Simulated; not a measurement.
## Molecular dynamics of K3Si4Bi4S16

Input:

```yaml
accuracy: low
crystal:
  lattice:
    - [6.525192, 0.0, 0.0]
    - [0.0, 6.76565, 0.0]
    - [-5.153623, 0.0, 16.479357]
  atoms:
    - { symbol: K, position: [0.68721253, 0.75915674, 0.4528225] }
    - { symbol: K, position: [0.29078233, 0.28913244, 0.01975573] }
    - { symbol: K, position: [0.72804067, 0.69498839, 0.95712819] }
    - { symbol: Si, position: [0.79408705, 0.25905944, 0.33551799] }
    - { symbol: Si, position: [0.23104014, 0.71688376, 0.14714698] }
    - { symbol: Si, position: [0.18134323, 0.75383057, 0.65901312] }
    - { symbol: Si, position: [0.77705875, 0.27534979, 0.8362625] }
    - { symbol: Bi, position: [0.26599876, 0.24169045, 0.28256104] }
    - { symbol: Bi, position: [0.77026707, 0.8131649, 0.22579754] }
    - { symbol: Bi, position: [0.73197709, 0.715213, 0.72635103] }
    - { symbol: Bi, position: [0.24360631, 0.21557286, 0.78461251] }
    - { symbol: S, position: [0.02161419, 1.0283305, 0.3651929] }
    - { symbol: S, position: [1.02300102, 0.46632188, 0.13424082] }
    - { symbol: S, position: [0.93413958, -0.02971041, 0.63525857] }
    - { symbol: S, position: [0.00899319, 0.4859736, 0.87083673] }
    - { symbol: S, position: [0.6089146, 0.27921382, 0.42428488] }
    - { symbol: S, position: [0.4398152, 0.75199829, 0.07695907] }
    - { symbol: S, position: [0.39934241, 0.74946854, 0.59496879] }
    - { symbol: S, position: [0.58047962, 0.30498852, 0.90980271] }
    - { symbol: S, position: [1.02266447, 0.48554001, 0.3436001] }
    - { symbol: S, position: [-0.00226575, 0.95522604, 0.11977061] }
    - { symbol: S, position: [-0.00028, 0.49339629, 0.63504203] }
    - { symbol: S, position: [0.97037957, 0.00747431, 0.85225732] }
    - { symbol: S, position: [0.61158785, 0.21717499, 0.21203575] }
    - { symbol: S, position: [0.40468315, 0.76518027, 0.27279942] }
    - { symbol: S, position: [0.3790983, 0.8127576, 0.77550583] }
    - { symbol: S, position: [0.55569817, 0.32402135, 0.71431872] }
basis:
  ecutwfc: 420.0
kpoints:
  mp_grid: { grid: [2, 2, 1] }
hamiltonian:
  xc: pbe
scf:
  occupations: { method: fermi_dirac, width: 0.05 }
  lower_state_search: "off"
md:
  timestep: 2
  n_steps: 180
  ensemble: nvt_langevin
  temperature: 800.0
  initial_velocities: maxwell_boltzmann
  seed: 960002
  friction: 0.01
```

Run as:

```bash
$ dft run input.yaml --threads 2 --pin off --max-ram 5120MiB --backend cpu --events-out ev --progress --plain --runs-dir out
```

It goes on from the last frame of an earlier run, with new velocities.

Output, in part (step lines):

```
md step     0: t =     0.00 fs  T =   770.4 K  F+E_penalty+E_count = -71192.67090843 eV  E_kin = 2.688608 eV  (15 SCF iters)
md step     1: t =     2.00 fs  T =   746.8 K  F+E_penalty+E_count = -71192.63861352 eV  E_kin = 2.606258 eV  (13 SCF iters)
md step     2: t =     4.00 fs  T =   675.5 K  F+E_penalty+E_count = -71192.60011122 eV  E_kin = 2.357612 eV  (13 SCF iters)
md step     3: t =     6.00 fs  T =   696.3 K  F+E_penalty+E_count = -71192.55254115 eV  E_kin = 2.430211 eV  (13 SCF iters)
md step     4: t =     8.00 fs  T =   660.9 K  F+E_penalty+E_count = -71192.49225660 eV  E_kin = 2.306594 eV  (13 SCF iters)
md step     5: t =    10.00 fs  T =   670.2 K  F+E_penalty+E_count = -71192.42177031 eV  E_kin = 2.338956 eV  (8 SCF iters)
md step     6: t =    12.00 fs  T =   654.9 K  F+E_penalty+E_count = -71192.33464655 eV  E_kin = 2.285624 eV  (9 SCF iters)
md step     7: t =    14.00 fs  T =   609.2 K  F+E_penalty+E_count = -71192.24629696 eV  E_kin = 2.126139 eV  (9 SCF iters)
[... lines left out ...]
md step   180: t =   360.00 fs  T =   761.1 K  F+E_penalty+E_count = -71191.55522949 eV  E_kin = 2.656102 eV  (10 SCF iters)
```

The steps, from the saved trajectory:

```csv
time (fs),T (K),potential energy less start (eV)
0,770,0.000
12,655,0.336
24,445,0.781
36,558,0.601
48,693,0.554
60,639,0.566
72,654,0.424
84,715,0.089
96,671,0.112
108,725,0.046
120,708,0.151
132,676,0.448
144,627,0.593
156,747,0.780
168,795,0.446
180,783,0.436
192,755,0.209
204,782,0.159
216,653,0.452
228,712,0.297
240,857,0.089
252,851,-0.186
264,885,-0.121
276,819,0.185
288,719,0.460
300,677,0.813
312,686,1.043
324,681,1.134
336,682,1.185
348,717,1.175
360,761,1.116
```

The run went to its last step. A run of 0.36 ps of so small a system gives no equilibrium averages. Limits of this set-up: coarse k mesh, odd electron count without spin, no spin, though dangling bonds at a vacancy may carry it, a small cell, in which the defect meets its images, a typed lattice constant that wasn't relaxed here, low accuracy level.

Mean squared displacements from the first frame to the last, about the centre of mass: K 0.95 Å², Si 0.11 Å², Bi 0.16 Å², S 0.23 Å².

Last frame:

```xyz
27
Lattice="6.5252 0.0000 0.0000 0.0000 6.7656 0.0000 -5.1536 0.0000 16.4794" Properties=species:S:1:pos:R:3
K 2.494 4.935 7.803
K 1.613 0.872 0.939
K -0.508 5.740 15.978
Si 3.333 1.389 6.068
Si 0.433 4.447 2.693
Si -2.133 4.954 11.092
Si 0.649 1.847 13.732
Bi -0.083 1.617 5.187
Bi 3.708 5.636 3.712
Bi 1.141 4.633 11.743
Bi -2.801 1.147 12.841
S -1.862 6.423 6.007
S 5.296 3.211 2.357
S 2.955 -0.318 10.562
S -4.197 3.166 14.201
S 1.686 1.162 7.381
S 2.048 4.466 1.294
S -0.360 5.145 9.651
S -1.015 2.138 15.069
S 4.575 3.035 6.285
S -0.656 6.348 2.512
S -3.303 3.327 10.511
S 1.628 -0.066 14.155
S 2.666 1.205 3.812
S 1.243 4.100 4.739
S -1.680 5.514 13.206
S 0.152 1.842 11.552
```

The run took 26 min on 2 threads of AMD EPYC 7B13 (Zen 3), on a shared host, peak memory 1.7 GiB.
